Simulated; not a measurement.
# CH3BO2S: single points with varied inputs

How do the results and run time of CH3BO2S respond when the settings are drawn wide?

Method: the settings change from run to run; program: unnamed code, Gaussian basis.

### 1 The geometry

An earlier PBE0-D4 in a triple-zeta def2 set relaxation fixed the geometry.

8 atoms, charge 0, spin multiplicity 1.

Atoms are counted from 1 here; the program's logs count them from 0.

Bond lengths: O1–C2 1.202 Å, C2–O3 1.348 Å, C2–B4 1.607 Å, O3–H7 0.964 Å, B4–S5 1.747 Å, B4–H8 1.194 Å, S5–H6 1.353 Å. Angles: O1–C2–O3 119.5°, O1–C2–B4 123.5°, O3–C2–B4 116.9°, C2–O3–H7 109.2°, C2–B4–S5 117.7°, C2–B4–H8 122.6°, S5–B4–H8 119.8°, B4–S5–H6 93.8°.

### 2 HSE06/STO-3G

This run has atoms shaken by 0.08 Å, a grid of angular degree 11, relativity set to none.

Contents of in.yaml:

```yaml
crystal:
  periodic: [false, false, false]
  atoms:
    - {symbol: O, position_ang: [0.148912, 1.538691, 0.653252]}
    - {symbol: C, position_ang: [0.499597, 0.537218, 0.449627]}
    - {symbol: O, position_ang: [1.375144, -0.065952, 1.167804]}
    - {symbol: B, position_ang: [-0.179411, -0.645180, -0.378406]}
    - {symbol: S, position_ang: [-1.772858, 0.231654, -1.457787]}
    - {symbol: H, position_ang: [-1.577709, 1.273307, -0.707500]}
    - {symbol: H, position_ang: [1.595480, -1.069794, 0.959925]}
    - {symbol: H, position_ang: [-0.073149, -1.805646, -0.790790]}
basis:
  gaussian: {orbitals: STO-3G, final_grid: {core_spheres: 5, valence_spheres: 4, degree: 11}}
hamiltonian: {xc: {name: HSE06}, pseudopotentials: {relativity: none}}
output: {forces: true}
```

Run with:

```bash
$ dft run in.yaml --threads 2 --pin off --events-out ev --progress --plain --max-ram 4352MiB
```

The log of the run, cut to the lines that bear on the results:

```text
Functional definition: HSE06
  name "HSE06"
  cite "Heyd, Scuseria & Ernzerhof, J. Chem. Phys. 118, 8207 (2003) doi:10.1063/1.1564060"
  cite "Krukau, Vydrov, Izmaylov & Scuseria, J. Chem. Phys. 125, 224106 (2006) doi:10.1063/1.2404663"
  cite "Heyd & Scuseria, J. Chem. Phys. 120, 7274 (2004) doi:10.1063/1.1668634"
  cite "Ernzerhof & Perdew, J. Chem. Phys. 109, 3313 (1998) doi:10.1063/1.476928"
  cite "Perdew, Burke & Ernzerhof, Phys. Rev. Lett. 77, 3865 (1996) doi:10.1103/PhysRevLett.77.3865"
  parent pbe
[...]
  # The whole range is PBE's own exchange, as in plane waves. The composition of these papers is wPBEh.
[...]
422 factors; integrals over basis functions are off by at most 5.7e-5 eV
71 factors; integrals over basis functions are off by at most 1.9e-7 eV
[...]
mean field -16479.00003128 eV, -605.5920812820 hartree, gradient 1.7e-5 eV, S^2 0.000000; 0 other end points of the search recorded, 0 dependent functions left out
[...]
reference -16479.00006171 eV, -605.5920824003 hartree; 23, 23 occupied and 9, 9 virtual orbitals, 422 factors
Total energy: -16479.00006171 eV, -605.5920824003 hartree
Atom 0 at     0.148912     1.538691     0.653252 Å, force    -7.863580    24.184166     4.013909 eV/Å
Atom 1 at     0.499597     0.537218     0.449627 Å, force     2.363524   -22.733467    -7.821118 eV/Å
Atom 2 at     1.375144    -0.065952     1.167804 Å, force     8.210418    -4.180242     6.547024 eV/Å
Atom 3 at    -0.179411    -0.645180    -0.378406 Å, force    -6.182980     1.210619    -6.598501 eV/Å
Atom 4 at    -1.772858     0.231654    -1.457787 Å, force     3.795222    -4.267058     2.009988 eV/Å
Atom 5 at    -1.577709     1.273307    -0.707500 Å, force     0.091742     2.178113     1.022058 eV/Å
Atom 6 at     1.595480    -1.069794     0.959925 Å, force    -1.029057     2.074773    -0.514592 eV/Å
Atom 7 at    -0.073149    -1.805646    -0.790790 Å, force     0.614711     1.533095     1.341232 eV/Å
Dipole moment:     0.198187    -0.410236     0.027682 e Å
```

Run time: 0.5 s. Hardware: 2 threads of Arm Neoverse V1, shared host.

Largest force 25.745 eV/Å, dipole 2.19 D.

### 3 B2PLYP/STO-3G

Set apart from the defaults: unrestricted orbitals, a grid of angular degree 47, high accuracy.

Contents of in.yaml:

```yaml
crystal:
  periodic: [false, false, false]
  atoms:
    - {symbol: O, position_ang: [0.135113, 1.557207, 0.692605]}
    - {symbol: C, position_ang: [0.447485, 0.411315, 0.510087]}
    - {symbol: O, position_ang: [1.500553, -0.104889, 1.175559]}
    - {symbol: B, position_ang: [-0.326636, -0.570187, -0.499866]}
    - {symbol: S, position_ang: [-1.695075, 0.077283, -1.371890]}
    - {symbol: H, position_ang: [-1.586180, 1.304873, -0.812447]}
    - {symbol: H, position_ang: [1.617143, -1.026369, 0.918399]}
    - {symbol: H, position_ang: [-0.000204, -1.706333, -0.668247]}
basis:
  gaussian: {orbitals: STO-3G, final_grid: {core_spheres: 20, valence_spheres: 16, degree: 47}}
magnetization: {spin_polarized: true, initial_magnetization: 0}
hamiltonian: {xc: {name: B2PLYP}}
accuracy: high
output: {forces: true}
```

The command is unchanged.

The log of the run, cut to the lines that bear on the results:

```text
Functional definition: B2PLYP
  name "B2PLYP"
  cite "Grimme, J. Chem. Phys. 124, 034108 (2006) doi:10.1063/1.2148954"
  cite "Becke, Phys. Rev. A 38, 3098 (1988) doi:10.1103/PhysRevA.38.3098"
  cite "Lee, Yang & Parr, Phys. Rev. B 37, 785 (1988) doi:10.1103/PhysRevB.37.785"
[...]
647 factors; integrals over basis functions are off by at most 3.8e-8 eV
[...]
mean field -16478.33941419 eV, -605.5678040517 hartree, gradient 8.9e-8 eV, S^2 0.000000; 2 other end points of the search recorded, 0 dependent functions left out
9 core orbitals not correlated: weight in the atoms' cores, before any rotation towards them, 1.000 or more for the frozen orbitals, at most 0.000 for the correlated occupied ones
reference -16478.33943372 eV, -605.5678047695 hartree; 14, 14 occupied and 9, 9 virtual orbitals, 647 factors
second order -8.18024315 eV of doubles, -0.00000000 eV of singles
[...]
Total energy: -16480.54809937 eV, -605.6489717350 hartree
Atom 0 at     0.135113     1.557207     0.692605 Å, force    -1.660409     6.041866     0.951700 eV/Å
Atom 1 at     0.447485     0.411315     0.510087 Å, force    -1.198313    -4.800367    -2.819256 eV/Å
Atom 2 at     1.500553    -0.104889     1.175559 Å, force     2.934763     1.731256     3.067717 eV/Å
Atom 3 at    -0.326636    -0.570187    -0.499866 Å, force    -0.371972    -0.768149    -0.599178 eV/Å
Atom 4 at    -1.695075     0.077283    -1.371890 Å, force     0.357231    -0.467699     0.112834 eV/Å
Atom 5 at    -1.586180     1.304873    -0.812447 Å, force     0.056153     0.359502     0.183884 eV/Å
Atom 6 at     1.617143    -1.026369     0.918399 Å, force     0.068230    -2.823447    -1.024846 eV/Å
Atom 7 at    -0.000204    -1.706333    -0.668247 Å, force    -0.185683     0.727038     0.127144 eV/Å
Dipole moment:    -0.119434    -0.317892    -0.219262 e Å
```

It took 6.5 s on 2 threads of Arm Neoverse V1, shared host.

Largest force 6.338 eV/Å, dipole 1.94 D, ⟨S²⟩ 0.000.

### 4 B3LYP5/aug-cc-pVDZ

Options: unrestricted orbitals.

Edit in.yaml of step 3 so:

```diff
@@ -12,6 +12,5 @@
 basis:
-  gaussian: {orbitals: STO-3G, final_grid: {core_spheres: 20, valence_spheres: 16, degree: 47}}
+  gaussian: {orbitals: aug-cc-pVDZ}
 magnetization: {spin_polarized: true, initial_magnetization: 0}
-hamiltonian: {xc: {name: B2PLYP}}
-accuracy: high
+hamiltonian: {xc: {name: B3LYP5}}
 output: {forces: true}
```

Same command.

The log of the run, cut to the lines that bear on the results:

```text
Functional definition: B3LYP5
  name "B3LYP5"
  cite "Stephens, Devlin, Chabalowski & Frisch, J. Phys. Chem. 98, 11623 (1994) doi:10.1021/j100096a001"
  cite "Becke, Phys. Rev. A 38, 3098 (1988) doi:10.1103/PhysRevA.38.3098"
  cite "Lee, Yang & Parr, Phys. Rev. B 37, 785 (1988) doi:10.1103/PhysRevB.37.785"
  cite "Vosko, Wilk & Nusair, Can. J. Phys. 58, 1200 (1980) doi:10.1139/p80-159"
[...]
1299 factors; their error is unknown
[...]
mean field -16689.12427698 eV, -613.3140048843 hartree, gradient 3.2e-5 eV, S^2 0.000000; 0 other end points of the search recorded, 0 dependent functions left out
[...]
reference -16689.12456418 eV, -613.3140154389 hartree; 23, 23 occupied and 123, 123 virtual orbitals, 1299 factors
Total energy: -16689.12456418 eV, -613.3140154389 hartree
Atom 0 at     0.135113     1.557207     0.692605 Å, force    -0.243625     1.044619     0.200147 eV/Å
Atom 1 at     0.447485     0.411315     0.510087 Å, force    -0.195543    -0.699103    -0.427690 eV/Å
Atom 2 at     1.500553    -0.104889     1.175559 Å, force     0.508460    -0.067891     0.390636 eV/Å
Atom 3 at    -0.326636    -0.570187    -0.499866 Å, force     0.297097    -0.168956     0.178108 eV/Å
Atom 4 at    -1.695075     0.077283    -1.371890 Å, force    -0.462301    -0.125846    -0.426739 eV/Å
Atom 5 at    -1.586180     1.304873    -0.812447 Å, force    -0.024897     0.342472     0.110912 eV/Å
Atom 6 at     1.617143    -1.026369     0.918399 Å, force     0.080936    -0.218654    -0.017441 eV/Å
Atom 7 at    -0.000204    -1.706333    -0.668247 Å, force     0.039873    -0.106642    -0.007932 eV/Å
Dipole moment:    -0.024764    -0.549922    -0.230624 e Å
```

Wall time 7.5 s (2 threads of Arm Neoverse V1, shared host); peak memory 0.45 GiB.

Largest force 1.091 eV/Å, dipole 2.87 D, ⟨S²⟩ 0.000.

### 5 wB97X-V/aug-cc-pVTZ

Edit in.yaml of step 4 so:

```diff
@@ -12,5 +12,4 @@
 basis:
-  gaussian: {orbitals: aug-cc-pVDZ}
-magnetization: {spin_polarized: true, initial_magnetization: 0}
-hamiltonian: {xc: {name: B3LYP5}}
+  gaussian: {orbitals: aug-cc-pVTZ}
+hamiltonian: {xc: {name: wB97X-V}}
 output: {forces: true}
```

Same command.

The log of the run, cut to the lines that bear on the results:

```text
Functional definition: wB97X-V
  name "wB97X-V"
  cite "Mardirossian & Head-Gordon, Phys. Chem. Chem. Phys. 16, 9904 (2014) doi:10.1039/C3CP54374A"
  cite "Becke, J. Chem. Phys. 107, 8554 (1997) doi:10.1063/1.475007"
  cite "Vydrov & Van Voorhis, J. Chem. Phys. 133, 244103 (2010) doi:10.1063/1.3521275"
[...]
      + integral(e_c_pw_opposite_spin*poly(b97_u_opposite, cos0, cos1)) + vv10(b, c)
1408 factors; their error is unknown
443 factors; integrals over basis functions are off by at most 3.4e-5 eV
[...]
mean field -16691.53783867 eV, -613.4027016402 hartree, gradient 6.6e-5 eV, S^2 0.000000; 0 other end points of the search recorded, 0 dependent functions left out
[...]
reference -16691.53783589 eV, -613.4027015381 hartree; 23, 23 occupied and 280, 280 virtual orbitals, 1408 factors
Total energy: -16691.53783589 eV, -613.4027015381 hartree
Atom 0 at     0.135113     1.557207     0.692605 Å, force    -0.069485     0.296506     0.056567 eV/Å
Atom 1 at     0.447485     0.411315     0.510087 Å, force    -0.055475    -0.068251    -0.071496 eV/Å
Atom 2 at     1.500553    -0.104889     1.175559 Å, force     0.247377    -0.146690     0.146522 eV/Å
Atom 3 at    -0.326636    -0.570187    -0.499866 Å, force    -0.034933    -0.184733    -0.099793 eV/Å
Atom 4 at    -1.695075     0.077283    -1.371890 Å, force    -0.093949     0.142697    -0.022346 eV/Å
Atom 5 at    -1.586180     1.304873    -0.812447 Å, force    -0.056043    -0.053570    -0.066291 eV/Å
Atom 6 at     1.617143    -1.026369     0.918399 Å, force     0.034597     0.004076     0.029838 eV/Å
Atom 7 at    -0.000204    -1.706333    -0.668247 Å, force     0.027912     0.009965     0.026999 eV/Å
Dipole moment:    -0.010410    -0.564229    -0.224348 e Å
```

Run time: 25 s. Hardware: 2 threads of Arm Neoverse V1, shared host; peak memory 1.3 GiB.

Largest force 0.323 eV/Å, dipole 2.92 D.

### 6 wB97/def2-TZVP

Edit in.yaml of step 5 so:

```diff
@@ -12,4 +12,4 @@
 basis:
-  gaussian: {orbitals: aug-cc-pVTZ}
-hamiltonian: {xc: {name: wB97X-V}}
+  gaussian: {orbitals: def2-TZVP}
+hamiltonian: {xc: {name: wB97}}
 output: {forces: true}
```

The command is unchanged.

The log of the run, cut to the lines that bear on the results:

```text
Functional definition: wB97
  name "wB97"
  cite "Chai & Head-Gordon, J. Chem. Phys. 128, 084106 (2008) doi:10.1063/1.2834918"
  cite "Becke, J. Chem. Phys. 107, 8554 (1997) doi:10.1063/1.475007"
[...]
  # The coefficients of nought are those of the uniform gas.
[...]
      + integral(e_c_pw_opposite_spin*poly(b97_u_opposite, 1, cos1, cos2, cos3, cos4))
1044 factors; their error is unknown
330 factors; integrals over basis functions are off by at most 1.9e-5 eV
[...]
mean field -16693.86545248 eV, -613.4882398702 hartree, gradient 4.3e-5 eV, S^2 0.000000; 0 other end points of the search recorded, 0 dependent functions left out
[...]
reference -16693.86544333 eV, -613.4882395340 hartree; 23, 23 occupied and 156, 156 virtual orbitals, 1044 factors
Total energy: -16693.86544333 eV, -613.4882395340 hartree
Atom 0 at     0.135113     1.557207     0.692605 Å, force    -0.062336     0.218533     0.032593 eV/Å
Atom 1 at     0.447485     0.411315     0.510087 Å, force     0.024355     0.015624     0.026028 eV/Å
Atom 2 at     1.500553    -0.104889     1.175559 Å, force     0.163024    -0.096111     0.096754 eV/Å
Atom 3 at    -0.326636    -0.570187    -0.499866 Å, force    -0.163847    -0.095841    -0.171247 eV/Å
Atom 4 at    -1.695075     0.077283    -1.371890 Å, force    -0.000322     0.228623     0.087223 eV/Å
Atom 5 at    -1.586180     1.304873    -0.812447 Å, force    -0.051982    -0.199414    -0.118861 eV/Å
Atom 6 at     1.617143    -1.026369     0.918399 Å, force     0.047584    -0.033439     0.026114 eV/Å
Atom 7 at    -0.000204    -1.706333    -0.668247 Å, force     0.043524    -0.037974     0.021396 eV/Å
Dipole moment:     0.002192    -0.579115    -0.219722 e Å
```

Wall time 8 s (2 threads of Arm Neoverse V1, shared host).

Largest force 0.256 eV/Å, dipole 2.98 D.

(Part 1 of 2 ends here.)
